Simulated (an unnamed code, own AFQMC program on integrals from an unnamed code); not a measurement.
# WSiH2 (septet): AFQMC on the coupled-cluster ladder at distance W1–Si2 = 3.080 Å, def2-SVP, part 2 of 2

unnamed code, Gaussian basis, and an in-house AFQMC program on its integrals; all values are calculated; def2-SVP, frozen cores.

**8. wB97M-V (unrestricted)**

Input file in.yaml:

```yaml
crystal:
  periodic: [false, false, false]
  atoms:
    - {symbol: W, position_ang: [0.000000, 0.000000, 0.441362]}
    - {symbol: Si, position_ang: [0.000000, 0.000000, -2.638638]}
    - {symbol: H, position_ang: [0.000000, -1.223003, -3.488589]}
    - {symbol: H, position_ang: [0.000000, 1.223003, -3.488589]}
basis:
  gaussian: {orbitals: def2-SVP}
magnetization: {spin_polarized: true, initial_magnetization: 6}
hamiltonian: {xc: {name: wB97M-V}}
output: {orbitals: {seedname: orbitals}}
```

On the command line:

```bash
dft run in.yaml --threads 1 --pin off --events-out ev --progress --plain --max-ram 8192MiB --backend cpu
```

Standard output, shortened:

```text
Functional definition: wB97M-V
  name "wB97M-V"
  cite "Mardirossian & Head-Gordon, J. Chem. Phys. 144, 214110 (2016) doi:10.1063/1.4952647"
  cite "Becke, J. Chem. Phys. 107, 8554 (1997) doi:10.1063/1.475007"
  cite "Vydrov & Van Voorhis, J. Chem. Phys. 133, 244103 (2010) doi:10.1063/1.3521275"
  # Of w^i u^j: cxij and so on, Table III.
[...]
  gx(w, u) = 1 - cx + cx01*u + cx10*w
  gss(w, u) = css00 + css04*u^4 + css10*w + css20*w^2 + css43*w^4*u^3
  gos(w, u) = cos00 + cos10*w + (cos20 + cos21*u)*w^2 + (cos60 + cos61*u)*w^6
[...]
      + integral(e_c_pw_mod_opposite_spin*gos(b97_w_opposite, b97_u_opposite)) + vv10(b, c)
589 factors; integrals over basis functions are off by at most 7.7e-4 eV
188 factors; integrals over basis functions are off by at most 7.0e-4 eV
[...]
mean field -9723.76899109 eV, -357.3419194152 hartree, gradient 6.9e-6 eV, S^2 12.013157; 5 other end points of the search recorded, 0 dependent functions left out
reference -9723.76903294 eV, -357.3419209533 hartree; 18, 12 occupied and 42, 48 virtual orbitals, 589 factors
Total energy: -9723.76903294 eV, -357.3419209533 hartree
```

Wall time 42 s (1 thread of AMD EPYC 7R13 (Zen 3), shared host); peak memory 1.6 GiB.

From the report: ⟨S²⟩ of the determinant 12.013 (pure septet: 12.00).

**9. B2PLYP (unrestricted)**

in.yaml, as its differences from that of step 8:

```diff
@@ -10,3 +10,3 @@
 magnetization: {spin_polarized: true, initial_magnetization: 6}
-hamiltonian: {xc: {name: wB97M-V}}
-output: {orbitals: {seedname: orbitals}}
+hamiltonian: {xc: {name: B2PLYP}}
+correlation: {electrons: outside_noble_gas}
```

Same command.

Standard output, shortened:

```text
Functional definition: B2PLYP
  name "B2PLYP"
  cite "Grimme, J. Chem. Phys. 124, 034108 (2006) doi:10.1063/1.2148954"
  cite "Becke, Phys. Rev. A 38, 3098 (1988) doi:10.1103/PhysRevA.38.3098"
  cite "Lee, Yang & Parr, Phys. Rev. B 37, 785 (1988) doi:10.1103/PhysRevB.37.785"
[...]
589 factors; integrals over basis functions are off by at most 7.7e-4 eV
[...]
mean field -9716.51878396 eV, -357.0754792174 hartree, gradient 6.3e-7 eV, S^2 12.019808; 6 other end points of the search recorded, 0 dependent functions left out
9 core orbitals not correlated: weight in the atoms' cores, before any rotation towards them, 1.000 or more for the frozen orbitals, at most 0.000 for the correlated occupied ones
reference -9716.51892154 eV, -357.0754842734 hartree; 9, 3 occupied and 42, 48 virtual orbitals, 589 factors
second order -5.33787257 eV of doubles, -0.00000000 eV of singles
Total energy: -9717.96014713 eV, -357.1284483371 hartree
```

It took 4.8 s on 1 thread of AMD EPYC 7R13 (Zen 3), shared host; peak memory 1.6 GiB.

From the report: ⟨S²⟩ of the determinant 12.020 (pure septet: 12.00).

**10. Phaseless AFQMC, CISD trial on UHF**

It reads the integrals that the CCSD(T) run on this determinant wrote.

On the command line:

```bash
afqmc ham --method phaseless --trial cisd --walkers 4000 --populations 20 --least-time 60 --time-step 0.005 --steps-per-block 50 --equilibration-blocks 40 --max-blocks 4000 --target-error 0.00021 --factor-cut 1e-05 --start spin_pure --seed 5207 --release-times 0.24,0.6,1.2,2,3,4.2 --release-step 0.04 --release-every 3 --taylor-order 6
```

Standard output:

```text
orbitals 51  electrons 9 3  factors 406 of 589
reference energy -356.28459736 Eh
CCSD correlation -0.18360437 Eh in 16 cycles, weight of the determinant in the CISD state 0.8572
energy of the start -356.467830 Eh
 block  time / (1/Eh)  mean weight  energy / Eh
     1     0.250  0.9996  -356.465480
     2     0.500  0.9999  -356.466185
     3     0.750  1.0000  -356.467540
     4     1.000  0.9999  -356.469058
     5     1.250  1.0000  -356.469822
     6     1.500  1.0000  -356.470885
     7     1.750  1.0001  -356.471804
     8     2.000  1.0000  -356.472192
     9     2.250  1.0001  -356.472802
    10     2.500  1.0004  -356.473349
    11     2.750  0.9998  -356.473790
    13     3.250  0.9997  -356.474003
    15     3.750  0.9999  -356.474044
    17     4.250  0.9998  -356.474876
    19     4.750  1.0000  -356.475458
    21     5.250  0.9999  -356.475321
    23     5.750  0.9999  -356.475833
    25     6.250  1.0000  -356.475154
    27     6.750  1.0004  -356.475637
    29     7.250  1.0000  -356.475377
    31     7.750  1.0001  -356.475127
    33     8.250  0.9998  -356.474993
    35     8.750  1.0002  -356.475399
    37     9.250  1.0000  -356.475145
    39     9.750  1.0003  -356.475037
    41    10.250  0.9998  -356.475980
    43    10.750  0.9998  -356.475530
    45    11.250  1.0000  -356.475885
    47    11.750  1.0001  -356.475602
    49    12.250  1.0003  -356.475743
    51    12.750  1.0002  -356.475582
    53    13.250  0.9998  -356.475522
    55    13.750  1.0001  -356.475847
    57    14.250  1.0000  -356.475418
    59    14.750  0.9999  -356.475360
    61    15.250  0.9999  -356.475438
    63    15.750  1.0003  -356.475677
    65    16.250  0.9998  -356.475792
    67    16.750  1.0001  -356.475496
    69    17.250  0.9998  -356.475587
    71    17.750  0.9997  -356.475524
    73    18.250  0.9997  -356.481011
    75    18.750  1.0000  -356.474995
    77    19.250  1.0003  -356.475134
    79    19.750  1.0003  -356.474514
    81    20.250  1.0000  -356.474238
    83    20.750  1.0001  -356.474903
    85    21.250  0.9998  -356.475597
    87    21.750  0.9999  -356.475583
    89    22.250  0.9995  -356.474494
error from the spread of 20 populations
released: time / (1/Eh)  energy / Eh  error  mean overlap
  0.24  -356.475858  0.000131  0.9996
  0.60  -356.475957  0.000151  0.9973
  1.20  -356.475402  0.000755  0.9941
  2.00  -356.476258  0.000126  0.9930
  3.00  -356.476680  0.000162  0.9894
  4.20  -356.476609  0.000196  0.9928
energy -356.475511 +/- 0.000183 Eh
```

Energy -9700.1928 ± 0.0050 eV. Caveats: constraint bias not in the error.

**11. Phaseless AFQMC, single-determinant trial on UHF**

It reads the integrals that the CCSD(T) run on this determinant wrote.

On the command line:

```bash
afqmc ham --method phaseless --trial hf --walkers 4000 --populations 20 --least-time 40 --time-step 0.005 --steps-per-block 20 --equilibration-blocks 160 --max-blocks 4000 --target-error 0.0010500000000000002 --factor-cut 1e-05 --start spin_pure --seed 7929 --taylor-order 6
```

Standard output:

```text
orbitals 51  electrons 9 3  factors 406 of 589
reference energy -356.28459736 Eh
CCSD correlation -0.18360437 Eh in 16 cycles, weight of the determinant in the CISD state 0.8572
energy of the start -356.285097 Eh
 block  time / (1/Eh)  mean weight  energy / Eh
     1     0.100  1.0006  -356.315437
     2     0.200  1.0010  -356.339421
     3     0.300  1.0011  -356.359679
     4     0.400  1.0014  -356.375804
     5     0.500  1.0010  -356.388726
     6     0.600  1.0009  -356.399605
     7     0.700  1.0006  -356.409650
     8     0.800  1.0006  -356.417142
     9     0.900  1.0003  -356.423494
    10     1.000  1.0007  -356.430182
    13     1.300  1.0003  -356.442635
    19     1.900  1.0001  -356.457055
    25     2.500  1.0001  -356.463763
    31     3.100  1.0002  -356.468132
    37     3.700  1.0001  -356.470625
    43     4.300  1.0001  -356.471969
    49     4.900  0.9999  -356.474433
    55     5.500  1.0000  -356.474475
    61     6.100  0.9998  -356.474180
    67     6.700  1.0000  -356.476114
    73     7.300  1.0003  -356.471081
    79     7.900  1.0001  -356.471906
    85     8.500  1.0001  -356.472764
    91     9.100  0.9999  -356.471917
    97     9.700  0.9999  -356.473692
   103    10.300  1.0001  -356.475105
   109    10.900  1.0001  -356.475194
   115    11.500  1.0000  -356.476537
   121    12.100  0.9999  -356.471915
   127    12.700  1.0000  -356.472805
   133    13.300  1.0001  -356.472306
   139    13.900  1.0000  -356.474770
   145    14.500  1.0003  -356.473940
   151    15.100  0.9995  -356.474382
   157    15.700  0.9996  -356.475306
   163    16.300  1.0002  -356.473383
   169    16.900  1.0001  -356.476499
   175    17.500  1.0000  -356.473292
   181    18.100  1.0003  -356.474036
   187    18.700  1.0000  -356.476072
   193    19.300  0.9996  -356.472158
   199    19.900  1.0002  -356.475743
   205    20.500  0.9999  -356.473610
   211    21.100  0.9997  -356.473164
   217    21.700  1.0001  -356.471047
   223    22.300  1.0000  -356.473143
   229    22.900  1.0001  -356.474524
   235    23.500  0.9997  -356.471942
error from the spread of 20 populations
energy -356.473729 +/- 0.000920 Eh
```

Energy -9700.1443 ± 0.0250 eV. Caveats: constraint bias not in the error.

**12. Free-projection AFQMC, CISD trial on UHF**

It reads the integrals that the CCSD(T) run on this determinant wrote.

On the command line:

```bash
afqmc ham --method free --trial cisd --walkers 4000 --time-step 0.03 --max-blocks 4000 --target-error 0.00042 --factor-cut 1e-05 --seed 8282 --times 0,0.21,0.42,0.81,1.2,1.8,2.4,3 --taylor-order 8
```

Standard output:

```text
orbitals 51  electrons 9 3  factors 406 of 589
reference energy -356.28459736 Eh
CCSD correlation -0.18360437 Eh in 16 cycles, weight of the determinant in the CISD state 0.8572
repeat  energy at the last time / Eh  error
    10  -356.475657  0.000158
    20  -356.475870  0.000098
    30  -356.475882  0.000077
time / (1/Eh)  energy / Eh  error  mean overlap
  0.00  -356.468213  0.000019  1.1668
  0.21  -356.470700  0.000019  1.1660
  0.42  -356.472181  0.000030  1.1672
  0.81  -356.473816  0.000031  1.1681
  1.20  -356.474648  0.000042  1.1708
  1.80  -356.475327  0.000054  1.1768
  2.40  -356.475743  0.000057  1.1768
  3.00  -356.475891  0.000075  1.1824
energy -356.475891 +/- 0.000075 Eh
```

Hardware: 1 × NVIDIA H100 80GB HBM3 with 2 threads of AMD EPYC 7R13 (Zen 3), shared host.

Energy -9700.2032 ± 0.0020 eV. The run doesn't count as converged. Caveats: remainder of the start not in the error; start not forgotten.

**13. AFQMC on the ladder**

On the UHF determinant, counted from CCSDT(Q) (a yardstick, not exact):

```tsv
level	energy (eV)	from CCSDT(Q) (kcal/mol)	statistical error (kcal/mol)
HF	-9694.9978	+120.73	
MP2	-9699.0562	+27.14	
CCSD	-9699.9939	+5.52	
CCSD(T)	-9700.1677	+1.51	
CCSDT(Q)	-9700.2333	0.00	
Phaseless AFQMC, CISD trial, step 0.005, 4000 walkers	-9700.1928	+0.93	0.11
Phaseless AFQMC, single-determinant trial, step 0.005, 4000 walkers	-9700.1443	+2.05	0.58
```

The functionals' totals stand on their own zeros and serve differences with other points: PBE -9724.187 eV; r2SCAN -9727.919 eV; PBE0 -9723.851 eV; B3LYP -9728.446 eV; wB97M-V -9723.769 eV; B2PLYP -9717.960 eV.

**14. Summary of results**

This closing draws on all 2 parts.

| quantity | value |
| --- | --- |
| CCSD(T) on UHF from CCSDT(Q) | +1.51 kcal/mol |
| Phaseless AFQMC, CISD trial on UHF from CCSDT(Q) | +0.93 ± 0.11 kcal/mol |
| Phaseless AFQMC, single-determinant trial on UHF from CCSDT(Q) | +2.05 ± 0.58 kcal/mol |

**Reading.** On UHF the phaseless walk with the CISD trial lies +0.93 kcal/mol from CCSDT(Q), 8 times its error bar. Error bars are statistical and leave out the constraint, the time step and what remains of the start. W carries a core potential, and spin-orbit coupling is left out.
